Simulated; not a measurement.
Molecular dynamics of K₃Zr₅O₁₂, charge -1

The input (input.yaml):

```yaml
accuracy: low
crystal:
  lattice:
    - [5.821, 0.0, 0.0]
    - [-2.9105, 5.041134, 0.0]
    - [0.0, 0.0, 10.437]
  atoms:
    - { symbol: K, position: [-0.02533914, -0.04938506, 0.15335618] }
    - { symbol: K, position: [0.30273028, 0.65942071, 0.38234512] }
    - { symbol: K, position: [0.65658147, 0.33323023, 0.6365181] }
    - { symbol: Zr, position: [0.33834538, 0.68108316, 0.71810483] }
    - { symbol: Zr, position: [0.65590326, 0.31801557, 0.28608182] }
    - { symbol: Zr, position: [0.01850086, 0.02324736, 0.49608702] }
    - { symbol: Zr, position: [0.33292273, 0.66296967, 0.02824491] }
    - { symbol: Zr, position: [0.68140834, 0.34432872, 0.96700815] }
    - { symbol: O, position: [0.18263981, 0.3467062, 0.61564602] }
    - { symbol: O, position: [0.64976711, 0.87391718, 0.6222615] }
    - { symbol: O, position: [0.1515139, 0.83248136, 0.63260708] }
    - { symbol: O, position: [0.29753386, 0.07895893, 0.3657932] }
    - { symbol: O, position: [0.81867184, 0.6662641, 0.38080596] }
    - { symbol: O, position: [0.88010324, 0.1842959, 0.36626222] }
    - { symbol: O, position: [0.46826728, 1.00875112, 0.88575077] }
    - { symbol: O, position: [0.02640193, 0.4836824, 0.87166197] }
    - { symbol: O, position: [0.55580004, 0.58874197, 0.89274568] }
    - { symbol: O, position: [0.99208172, 0.4776839, 0.12681785] }
    - { symbol: O, position: [0.50166225, -0.02456022, 0.1409143] }
    - { symbol: O, position: [0.48250842, 0.45269893, 0.1383654] }
total_charge: -1
basis:
  ecutwfc: 420.0
kpoints:
  mp_grid: { grid: [2, 2, 1] }
hamiltonian:
  xc: pbe
scf:
  occupations: { method: fermi_dirac, width: 0.05 }
  lower_state_search: "off"
md:
  timestep: 1
  n_steps: 190
  ensemble: nve
  temperature: 910.0
  initial_velocities: maxwell_boltzmann
  seed: 152784
```

Launched with:

```bash
$ dft run input.yaml --threads 1 --pin off --max-ram 3072MiB --backend cpu --events-out ev --progress --plain --runs-dir out
```

It goes on from the last frame of an earlier run, with new velocities.

Output, in part (step lines):

```
md step     0: t =     0.00 fs  T =   910.0 K  F+E_penalty+E_count = -32361.50723458 eV  E_kin = 2.234905 eV  conserved = -32359.27232920 eV  (11 SCF iters)
md step     1: t =     1.00 fs  T =   907.9 K  F+E_penalty+E_count = -32361.50212112 eV  E_kin = 2.229711 eV  conserved = -32359.27241030 eV  (8 SCF iters)
md step     2: t =     2.00 fs  T =   904.3 K  F+E_penalty+E_count = -32361.49347413 eV  E_kin = 2.220998 eV  conserved = -32359.27247598 eV  (8 SCF iters)
md step     3: t =     3.00 fs  T =   899.0 K  F+E_penalty+E_count = -32361.48031248 eV  E_kin = 2.207793 eV  conserved = -32359.27251921 eV  (8 SCF iters)
md step     4: t =     4.00 fs  T =   891.5 K  F+E_penalty+E_count = -32361.46202073 eV  E_kin = 2.189487 eV  conserved = -32359.27253358 eV  (8 SCF iters)
md step     5: t =     5.00 fs  T =   881.9 K  F+E_penalty+E_count = -32361.43844681 eV  E_kin = 2.165932 eV  conserved = -32359.27251487 eV  (3 SCF iters)
md step     6: t =     6.00 fs  T =   870.3 K  F+E_penalty+E_count = -32361.40997002 eV  E_kin = 2.137509 eV  conserved = -32359.27246136 eV  (3 SCF iters)
md step     7: t =     7.00 fs  T =   857.2 K  F+E_penalty+E_count = -32361.37752476 eV  E_kin = 2.105151 eV  conserved = -32359.27237417 eV  (3 SCF iters)
[... lines left out ...]
md step   190: t =   190.00 fs  T =   979.5 K  F+E_penalty+E_count = -32361.67822439 eV  E_kin = 2.405589 eV  conserved = -32359.27263555 eV  (8 SCF iters)
```

The steps, from the saved trajectory:

```tsv
time (fs)	T (K)	potential energy less start (eV)	conserved less start (meV/atom)
0.0	910	0.000	0.00
6.0	870	0.097	-0.01
12.0	792	0.289	0.03
18.0	794	0.285	0.01
24.0	808	0.249	-0.02
30.0	747	0.401	0.02
36.0	721	0.463	0.01
42.0	725	0.454	0.00
48.0	704	0.506	0.01
54.0	688	0.545	0.01
60.0	688	0.546	0.02
66.0	733	0.435	0.00
72.0	756	0.379	-0.03
78.0	678	0.571	0.03
84.0	710	0.491	0.03
90.0	829	0.198	-0.05
96.0	771	0.341	0.02
102.0	759	0.371	0.03
108.0	839	0.172	-0.04
114.0	778	0.324	0.00
120.0	708	0.497	0.03
126.0	704	0.506	-0.03
132.0	593	0.779	0.00
138.0	504	0.998	0.05
144.0	615	0.724	-0.01
150.0	698	0.521	-0.02
156.0	743	0.412	0.04
162.0	901	0.022	-0.02
168.0	973	-0.156	-0.03
174.0	925	-0.036	0.02
180.0	919	-0.023	0.02
186.0	973	-0.156	-0.01
```

The run went to its last step. The conserved energy stayed within 0.054 meV per atom of its start (net change -0.015 meV per atom), so the integration is sound. A run of 0.19 ps of so small a system gives no equilibrium averages. Limits of this set-up: coarse k mesh, low accuracy level, charged cell in a uniform background, uncorrected.

Mean squared displacements from the first frame to the last, about the centre of mass: K 0.06 Å², Zr 0.01 Å², O 0.11 Å².

Last frame:

```xyz
20
Lattice="5.8210 0.0000 0.0000 -2.9105 5.0411 0.0000 0.0000 0.0000 10.4370" Properties=species:S:1:pos:R:3
K 0.095 -0.133 1.810
K -0.086 3.503 4.180
K 2.845 1.700 6.426
Zr 0.014 3.328 7.538
Zr 2.914 1.680 2.881
Zr -0.024 0.134 5.238
Zr 0.053 3.318 0.340
Zr 2.882 1.640 10.087
O 0.007 1.600 6.728
O 1.250 4.370 6.339
O -1.681 4.063 6.423
O 1.561 0.929 4.137
O 3.012 3.369 3.688
O 4.503 0.982 3.849
O 0.111 4.834 9.191
O -1.387 2.470 9.206
O 1.379 2.608 9.103
O 4.317 2.356 1.262
O 2.817 -0.008 1.275
O 1.607 2.503 1.174
```

Time of the run: 9.6 min on 1 thread of Intel(R) Xeon(R) Platinum 8375C CPU @ 2.90GHz (Ice Lake), with other jobs on the host, peak memory 0.73 GiB.
